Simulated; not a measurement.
**Excited configurations of Po³⁷⁺**

How tightly is the outer electron of Po³⁷⁺ held in higher orbitals? Ground state, ion and excited configurations are run in turn.

The numbers are computed with a radial shooting solver on a logarithmic mesh, Libxc functionals (Dirac Kohn-Sham, PBE, spin-unpolarised, spherical densities, finite nucleus; open shells are shared between the two j in proportion to 2j + 1), except any that are marked as measured or tabulated.

**1. The atom as given**

* element: polonium (Z = 84)
* charge: +37
* electrons: 47
* configuration: [Kr] 4d10 4f1
* nuclear rms radius: 5.5628 fm

The outer shells:

Po³⁷⁺
```
[Kr] core
4d [↑↓][↑↓][↑↓][↑↓][↑↓]
4f [↑ ][  ][  ][  ][  ][  ][  ]
```

In the logs a row gives level, spin channel, occupation and eigenvalue; Etot, Ekin, Encl (electron-nucleus), Eh (Hartree) and Exc are energies, all in hartree; err is the last residual, it the number of iterations.

**2. Ground configuration: [Kr] 4d10 4f1**

Input:

```text
Z 84
configuration [Kr] 4d10 4f1
relativity Dirac
functional pbe,pbe
spin unpolarised
j_filling average
nucleus finite rms 5.5628 fm
c 137.035999084
```

Started as:

```
$ python run_ks.py task.json out
```

This one command runs every case of the session in turn.

Output:

```text
1s1/2   1   2.0000       -3474.00412988
2s1/2   1   2.0000        -671.76433448
2p1/2   1   2.0000        -648.10214623
2p3/2   1   4.0000        -557.88726140
3s1/2   1   2.0000        -204.53599252
3p1/2   1   2.0000        -193.87730479
3p3/2   1   4.0000        -173.36724981
3d3/2   1   4.0000        -155.97873038
3d5/2   1   6.0000        -151.64966020
4s1/2   1   2.0000         -84.62679240
4p1/2   1   2.0000         -79.93492088
4p3/2   1   4.0000         -73.90865065
4d3/2   1   4.0000         -66.36047951
4d5/2   1   6.0000         -65.13213790
4f5/2   1   0.4286         -55.91972360
4f7/2   1   0.5714         -55.57142403
Etot -21465.101329106277
Ekin 25319.430266087984
Encl -51829.689616460215
Eh 5390.8937078522085
Exc -345.73568658625265
err 1.4744304601695303e-09
it 14
```

It took 0.16 s on 1 thread of Arm Neoverse N1, shared host; peak memory 0.24 GiB.

The top filled level is 4f7/2, -1512.2 eV.

From the orbitals of this run (lengths in bohr):

| level | occupation | energy (eV) | <r> | outermost maximum (interpolated) | 90 % within | nodes |
| --- | --- | --- | --- | --- | --- | --- |
| 3d5/2 | 6 | -4126.6 | 0.1559 | 0.129 | 0.241 | 0 |
| 4s1/2 | 2 | -2302.8 | 0.3491 | 0.339 | 0.496 | 3 |
| 4p1/2 | 2 | -2175.1 | 0.3462 | 0.335 | 0.498 | 2 |
| 4p3/2 | 4 | -2011.2 | 0.3729 | 0.362 | 0.534 | 2 |
| 4d3/2 | 4 | -1805.8 | 0.3639 | 0.347 | 0.532 | 1 |
| 4d5/2 | 6 | -1772.3 | 0.3714 | 0.355 | 0.542 | 1 |
| 4f5/2 | 0.428571 | -1521.7 | 0.3443 | 0.294 | 0.516 | 0 |
| 4f7/2 | 0.571429 | -1512.2 | 0.3475 | 0.297 | 0.520 | 0 |

Radial density 4πr²ρ:

```csv
r (bohr),4πr²ρ (e/bohr)
0.000759,9.621
0.00109,16.14
0.00157,26.66
0.00225,42.03
0.00323,63.01
0.00463,88.04
0.00669,112.0
0.00959,124.3
0.0137,119.9
0.0197,110.3
0.0285,122.9
0.0408,153.9
0.0585,151.6
0.0838,127.8
0.120,146.2
0.174,113.0
0.249,64.23
0.357,72.47
0.511,26.99
0.739,1.633
```

**3. The ion: [Kr] 4d10**

Input: that of step 2 with these lines changed.

```diff
@@ -1,3 +1,3 @@
 Z 84
-configuration [Kr] 4d10 4f1
+configuration [Kr] 4d10
 relativity Dirac
```

Output:

```text
1s1/2   1   2.0000       -3476.80044841
2s1/2   1   2.0000        -674.62676785
2p1/2   1   2.0000        -650.94838765
2p3/2   1   4.0000        -560.74560595
3s1/2   1   2.0000        -207.40001512
3p1/2   1   2.0000        -196.74957572
3p3/2   1   4.0000        -176.21593392
3d3/2   1   4.0000        -158.85674123
3d5/2   1   6.0000        -154.52367544
4s1/2   1   2.0000         -87.00148455
4p1/2   1   2.0000         -82.31589785
4p3/2   1   4.0000         -76.20793297
4d3/2   1   4.0000         -68.68725376
4d5/2   1   6.0000         -67.43666738
Etot -21408.177921861407
Ekin 25264.004208675367
Encl -51596.40809328202
Eh 5266.72299094114
Exc -342.4970281958914
err 1.2961976551000726e-09
it 14
```

Wall time 0.13 s (1 thread of Arm Neoverse N1, shared host); peak memory 0.24 GiB.

E − E(step 2, ground configuration: [Kr] 4d10 4f1) = +1549.0 eV. The top filled level is 4d5/2, -1835.0 eV.

**4. Outer electron in 5s: [Kr] 4d10 5s1**

Input: that of step 3 with these lines changed.

```diff
@@ -1,3 +1,3 @@
 Z 84
-configuration [Kr] 4d10
+configuration [Kr] 4d10 5s1
 relativity Dirac
```

Output:

```text
1s1/2   1   2.0000       -3474.78473294
2s1/2   1   2.0000        -672.71993636
2p1/2   1   2.0000        -649.02548333
2p3/2   1   4.0000        -558.83722899
3s1/2   1   2.0000        -205.59316849
3p1/2   1   2.0000        -194.93416078
3p3/2   1   4.0000        -174.41507828
3d3/2   1   4.0000        -157.03817618
3d5/2   1   6.0000        -152.70943402
4s1/2   1   2.0000         -85.34908027
4p1/2   1   2.0000         -80.66126250
4p3/2   1   4.0000         -74.57762371
4d3/2   1   4.0000         -67.05014040
4d5/2   1   6.0000         -65.80660739
5s1/2   1   1.0000         -45.71584777
Etot -21454.567702424007
Ekin 25318.259319365177
Encl -51777.94107006599
Eh 5349.296091816026
Exc -344.18204353922056
err 1.8731617891236076e-09
it 14
```

Wall time 0.14 s (1 thread of Arm Neoverse N1, shared host); peak memory 0.24 GiB.

Energy against step 2 (ground configuration: [Kr] 4d10 4f1): +286.635 eV. Highest occupied level: 5s1/2 at -1244.0 eV.

**5. Outer electron in 5p: [Kr] 4d10 5p1**

Input: that of step 4 with these lines changed.

```diff
@@ -1,3 +1,3 @@
 Z 84
-configuration [Kr] 4d10 5s1
+configuration [Kr] 4d10 5p1
 relativity Dirac
```

Output:

```text
1s1/2   1   2.0000       -3474.83791357
2s1/2   1   2.0000        -672.77194287
2p1/2   1   2.0000        -649.07294223
2p3/2   1   4.0000        -558.88648519
3s1/2   1   2.0000        -205.65211446
3p1/2   1   2.0000        -194.99245960
3p3/2   1   4.0000        -174.47350177
3d3/2   1   4.0000        -157.09686138
3d5/2   1   6.0000        -152.76831232
4s1/2   1   2.0000         -85.40427269
4p1/2   1   2.0000         -80.71624412
4p3/2   1   4.0000         -74.63111562
4d3/2   1   4.0000         -67.10390270
4d5/2   1   6.0000         -65.85996179
5p1/2   1   0.3333         -43.59166027
5p3/2   1   0.6667         -41.24961217
Etot -21450.850953289246
Ekin 25309.81463584625
Encl -51763.28998985232
Eh 5346.696390979252
Exc -344.07199026242824
err 1.93543979033547e-09
it 14
```

Wall time 0.15 s (1 thread of Arm Neoverse N1, shared host); peak memory 0.24 GiB.

E − E(step 2, ground configuration: [Kr] 4d10 4f1) = +387.772 eV. Highest occupied level: 5p3/2 at -1122.5 eV.

**6. Outer electron in 5d: [Kr] 4d10 5d1**

Input: that of step 5 with these lines changed.

```diff
@@ -1,3 +1,3 @@
 Z 84
-configuration [Kr] 4d10 5p1
+configuration [Kr] 4d10 5d1
 relativity Dirac
```

Output:

```text
1s1/2   1   2.0000       -3474.97231255
2s1/2   1   2.0000        -672.81403291
2p1/2   1   2.0000        -649.12683548
2p3/2   1   4.0000        -558.93038927
3s1/2   1   2.0000        -205.69389107
3p1/2   1   2.0000        -195.03478517
3p3/2   1   4.0000        -174.51600001
3d3/2   1   4.0000        -157.13279102
3d5/2   1   6.0000        -152.80461558
4s1/2   1   2.0000         -85.44805309
4p1/2   1   2.0000         -80.76026584
4p3/2   1   4.0000         -74.67435413
4d3/2   1   4.0000         -67.14590480
4d5/2   1   6.0000         -65.90175079
5d3/2   1   0.4000         -37.82860767
5d5/2   1   0.6000         -37.34028376
Etot -21446.330307716642
Ekin 25302.377908760893
Encl -51749.28789107627
Eh 5344.528167711309
Exc -343.94849311257724
err 2.0541717537420545e-09
it 14
```

Run time: 0.16 s. Hardware: 1 thread of Arm Neoverse N1, shared host; peak memory 0.24 GiB.

E − E(step 2, ground configuration: [Kr] 4d10 4f1) = +510.786 eV. Highest occupied level: 5d5/2 at -1016.1 eV.

**7. Outer electron in 5f: [Kr] 4d10 5f1**

Input: that of step 6 with these lines changed.

```diff
@@ -1,3 +1,3 @@
 Z 84
-configuration [Kr] 4d10 5d1
+configuration [Kr] 4d10 5f1
 relativity Dirac
```

Output:

```text
1s1/2   1   2.0000       -3475.09490323
2s1/2   1   2.0000        -672.90026226
2p1/2   1   2.0000        -649.22683868
2p3/2   1   4.0000        -559.02043413
3s1/2   1   2.0000        -205.69172416
3p1/2   1   2.0000        -195.03630986
3p3/2   1   4.0000        -174.51392421
3d3/2   1   4.0000        -157.13903930
3d5/2   1   6.0000        -152.80823677
4s1/2   1   2.0000         -85.45023243
4p1/2   1   2.0000         -80.76305223
4p3/2   1   4.0000         -74.67823466
4d3/2   1   4.0000         -67.15044558
4d5/2   1   6.0000         -65.90630834
5f5/2   1   0.4286         -33.35019852
5f7/2   1   0.5714         -33.20744125
Etot -21442.059358871407
Ekin 25297.53193428816
Encl -51739.14488117569
Eh 5343.415348131435
Exc -343.86176011530847
err 1.966861189053506e-09
it 14
```

It took 0.16 s on 1 thread of Arm Neoverse N1, shared host; peak memory 0.24 GiB.

Energy against step 2 (ground configuration: [Kr] 4d10 4f1): +627.004 eV. The top filled level is 5f7/2, -903.62 eV.

**8. Outer electron in 6s: [Kr] 4d10 6s1**

Input: that of step 7 with these lines changed.

```diff
@@ -1,3 +1,3 @@
 Z 84
-configuration [Kr] 4d10 5f1
+configuration [Kr] 4d10 6s1
 relativity Dirac
```

Output:

```text
1s1/2   1   2.0000       -3475.46478896
2s1/2   1   2.0000        -673.34561674
2p1/2   1   2.0000        -649.65911368
2p3/2   1   4.0000        -559.46365253
3s1/2   1   2.0000        -206.16946369
3p1/2   1   2.0000        -195.51471121
3p3/2   1   4.0000        -174.98836124
3d3/2   1   4.0000        -157.62025003
3d5/2   1   6.0000        -153.28935877
4s1/2   1   2.0000         -85.84419637
4p1/2   1   2.0000         -81.15749217
4p3/2   1   4.0000         -75.06025620
4d3/2   1   4.0000         -67.53631970
4d5/2   1   6.0000         -66.28880159
6s1/2   1   1.0000         -28.99879062
Etot -21437.5412273865
Ekin 25297.31386241496
Encl -51714.65541417911
Eh 5323.21727549254
Exc -343.4169511148881
err 1.053682483275851e-09
it 15
```

It took 0.15 s on 1 thread of Arm Neoverse N1, shared host; peak memory 0.24 GiB.

E − E(step 2, ground configuration: [Kr] 4d10 4f1) = +749.949 eV. The top filled level is 6s1/2, -789.10 eV.

**9. Outer electron in 6p: [Kr] 4d10 6p1**

Input: that of step 8 with these lines changed.

```diff
@@ -1,3 +1,3 @@
 Z 84
-configuration [Kr] 4d10 6s1
+configuration [Kr] 4d10 6p1
 relativity Dirac
```

Output:

```text
1s1/2   1   2.0000       -3475.49864667
2s1/2   1   2.0000        -673.37975158
2p1/2   1   2.0000        -649.69083492
2p3/2   1   4.0000        -559.49639413
3s1/2   1   2.0000        -206.20792808
3p1/2   1   2.0000        -195.55277943
3p3/2   1   4.0000        -175.02663102
3d3/2   1   4.0000        -157.65849113
3d5/2   1   6.0000        -153.32773690
4s1/2   1   2.0000         -85.88262059
4p1/2   1   2.0000         -81.19578837
4p3/2   1   4.0000         -75.09805412
4d3/2   1   4.0000         -67.57415026
4d5/2   1   6.0000         -66.32648706
6p1/2   1   0.3333         -27.88433668
6p3/2   1   0.6667         -26.70923971
Etot -21435.623090253077
Ekin 25293.067265336835
Encl -51706.793141013615
Eh 5321.481578767391
Exc -343.3787933436886
err 1.9034638757942745e-09
it 15
```

It took 0.16 s on 1 thread of Arm Neoverse N1, shared host; peak memory 0.24 GiB.

Energy against step 2 (ground configuration: [Kr] 4d10 4f1): +802.144 eV. 6p3/2 is the highest filled level (-726.80 eV).

**10. Outer electron in 6d: [Kr] 4d10 6d1**

Input: that of step 9 with these lines changed.

```diff
@@ -1,3 +1,3 @@
 Z 84
-configuration [Kr] 4d10 6p1
+configuration [Kr] 4d10 6d1
 relativity Dirac
```

Output:

```text
1s1/2   1   2.0000       -3475.57403337
2s1/2   1   2.0000        -673.40946729
2p1/2   1   2.0000        -649.72622159
2p3/2   1   4.0000        -559.52692686
3s1/2   1   2.0000        -206.23861653
3p1/2   1   2.0000        -195.58364120
3p3/2   1   4.0000        -175.05773749
3d3/2   1   4.0000        -157.68611282
3d5/2   1   6.0000        -153.35559546
4s1/2   1   2.0000         -85.91605477
4p1/2   1   2.0000         -81.22933128
4p3/2   1   4.0000         -75.13157645
4d3/2   1   4.0000         -67.60698526
4d5/2   1   6.0000         -66.35932548
6d3/2   1   0.4000         -24.89800695
6d5/2   1   0.6000         -24.64485353
Etot -21433.253407955905
Ekin 25289.240544838296
Encl -51699.088742783686
Eh 5319.928523448552
Exc -343.333733459069
err 1.434598260830497e-09
it 15
```

Run time: 0.16 s. Hardware: 1 thread of Arm Neoverse N1, shared host; peak memory 0.24 GiB.

Energy against step 2 (ground configuration: [Kr] 4d10 4f1): +866.626 eV. Highest occupied level: 6d5/2 at -670.62 eV.

**11. Outer electron in 6f: [Kr] 4d10 6f1**

Input: that of step 10 with these lines changed.

```diff
@@ -1,3 +1,3 @@
 Z 84
-configuration [Kr] 4d10 6d1
+configuration [Kr] 4d10 6f1
 relativity Dirac
```

Output:

```text
1s1/2   1   2.0000       -3475.64157213
2s1/2   1   2.0000        -673.45758059
2p1/2   1   2.0000        -649.78157767
2p3/2   1   4.0000        -559.57707865
3s1/2   1   2.0000        -206.24403872
3p1/2   1   2.0000        -195.59066460
3p3/2   1   4.0000        -175.06328464
3d3/2   1   4.0000        -157.69505266
3d5/2   1   6.0000        -153.36330821
4s1/2   1   2.0000         -85.92480536
4p1/2   1   2.0000         -81.23833862
4p3/2   1   4.0000         -75.14144752
4d3/2   1   4.0000         -67.61703041
4d5/2   1   6.0000         -66.36945555
6f5/2   1   0.4286         -22.56378855
6f7/2   1   0.5714         -22.48621592
Etot -21431.021868778265
Ekin 25286.698001422472
Encl -51693.48334050928
Eh 5319.068186648559
Exc -343.3047163400159
err 1.5468829976240757e-09
it 15
```

Wall time 0.16 s (1 thread of Arm Neoverse N1, shared host); peak memory 0.24 GiB.

E − E(step 2, ground configuration: [Kr] 4d10 4f1) = +927.349 eV. The top filled level is 6f7/2, -611.88 eV.

**12. Outer electron in 7s: [Kr] 4d10 7s1**

Input: that of step 11 with these lines changed.

```diff
@@ -1,3 +1,3 @@
 Z 84
-configuration [Kr] 4d10 6f1
+configuration [Kr] 4d10 7s1
 relativity Dirac
```

Output:

```text
1s1/2   1   2.0000       -3475.85106288
2s1/2   1   2.0000        -673.70886213
2p1/2   1   2.0000        -650.02580412
2p3/2   1   4.0000        -559.82724245
3s1/2   1   2.0000        -206.51105342
3p1/2   1   2.0000        -195.85815250
3p3/2   1   4.0000        -175.32866038
3d3/2   1   4.0000        -157.96440407
3d5/2   1   6.0000        -153.63257656
4s1/2   1   2.0000         -86.15360673
4p1/2   1   2.0000         -81.46743540
4p3/2   1   4.0000         -75.36571076
4d3/2   1   4.0000         -67.84331376
4d5/2   1   6.0000         -66.59454461
7s1/2   1   1.0000         -20.07900952
Etot -21428.50865306374
Ekin 25286.635478225042
Encl -51679.65919824508
Eh 5307.626117906055
Exc -343.11105094975926
err 1.6449455351765386e-09
it 15
```

Wall time 0.15 s (1 thread of Arm Neoverse N1, shared host); peak memory 0.24 GiB.

Energy against step 2 (ground configuration: [Kr] 4d10 4f1): +995.737 eV. Highest occupied level: 7s1/2 at -546.38 eV.

**13. Outer electron in 7p: [Kr] 4d10 7p1**

Input: that of step 12 with these lines changed.

```diff
@@ -1,3 +1,3 @@
 Z 84
-configuration [Kr] 4d10 7s1
+configuration [Kr] 4d10 7p1
 relativity Dirac
```

Output:

```text
1s1/2   1   2.0000       -3475.87279713
2s1/2   1   2.0000        -673.73126465
2p1/2   1   2.0000        -650.04671912
2p3/2   1   4.0000        -559.84882105
3s1/2   1   2.0000        -206.53637430
3p1/2   1   2.0000        -195.88320859
3p3/2   1   4.0000        -175.35389337
3d3/2   1   4.0000        -157.98955822
3d5/2   1   6.0000        -153.65782772
4s1/2   1   2.0000         -86.17952095
4p1/2   1   2.0000         -81.49328467
4p3/2   1   4.0000         -75.39143982
4d3/2   1   4.0000         -67.86910228
4d5/2   1   6.0000         -66.62032024
7p1/2   1   0.3333         -19.42021790
7p3/2   1   0.6667         -18.72849686
Etot -21427.37879393439
Ekin 25284.17047671598
Encl -51674.941056180585
Eh 5306.4753085325265
Exc -343.0835230023067
err 3.475248398697553e-09
it 15
```

Run time: 0.16 s. Hardware: 1 thread of Arm Neoverse N1, shared host; peak memory 0.24 GiB.

Energy against step 2 (ground configuration: [Kr] 4d10 4f1): +1026.5 eV. 7p3/2 is the highest filled level (-509.63 eV).

**14. Outer electron in 7d: [Kr] 4d10 7d1**

Input: that of step 13 with these lines changed.

```diff
@@ -1,3 +1,3 @@
 Z 84
-configuration [Kr] 4d10 7p1
+configuration [Kr] 4d10 7d1
 relativity Dirac
```

Output:

```text
1s1/2   1   2.0000       -3475.91904400
2s1/2   1   2.0000        -673.75093691
2p1/2   1   2.0000        -650.06961658
2p3/2   1   4.0000        -559.86893577
3s1/2   1   2.0000        -206.55725798
3p1/2   1   2.0000        -195.90413878
3p3/2   1   4.0000        -175.37505429
3d3/2   1   4.0000        -158.00855142
3d5/2   1   6.0000        -153.67698816
4s1/2   1   2.0000         -86.20279204
4p1/2   1   2.0000         -81.51659987
4p3/2   1   4.0000         -75.41480418
4d3/2   1   4.0000         -67.89201661
4d5/2   1   6.0000         -66.64325117
7d3/2   1   0.4000         -17.65492364
7d5/2   1   0.6000         -17.50261461
Etot -21425.970632396013
Ekin 25281.905141616742
Encl -51670.24528286541
Eh 5305.423374836095
Exc -343.05386598343586
err 2.2408642369632743e-09
it 15
```

Run time: 0.16 s. Hardware: 1 thread of Arm Neoverse N1, shared host; peak memory 0.24 GiB.

E − E(step 2, ground configuration: [Kr] 4d10 4f1) = +1064.8 eV. The top filled level is 7d5/2, -476.27 eV.

**15. Summary of results**

```
outer orbital  excitation (eV)  binding (eV)     n*  quantum defect  <r> (bohr)
           5s           286.63        1262.3  3.945           1.055      0.6240
           5p           387.77        1161.2  4.113           0.887      0.6664
           5d           510.79        1038.2  4.350           0.650      0.6851
           5f           627.00        921.96  4.616           0.384      0.6883
           6s           749.95        799.02  4.959           1.041      0.9789
           6p           802.14        746.82  5.129           0.871       1.038
           6d           866.63        682.34  5.366           0.634       1.074
           6f           927.35        621.62  5.622           0.378       1.097
           7s           995.74        553.23  5.959           1.041       1.409
           7p           1026.5        522.48  6.132           0.868       1.484
           7d           1064.8        484.16  6.370           0.630       1.538
```

In words: Binding is E(ion) − E, and n* = 38/√(2·binding) in atomic units. The Δ-SCF energy to the ion that was run is 1549.0 eV (NIST's first ionisation energy, to the ion's ground state: 1570 eV, theoretical). Mean quantum defects: s 1.05, p 0.88, d 0.64, f 0.38. Self-interaction in the functional shifts them, so they are the method's values and not measured ones. Spin polarisation and multiplet splitting are left out, so open shells lie too high by an amount that depends on their filling. Sharing an open shell by 2j + 1 raises it above the true ground level by a part of the spin-orbit splitting, which enters the differences from NIST.
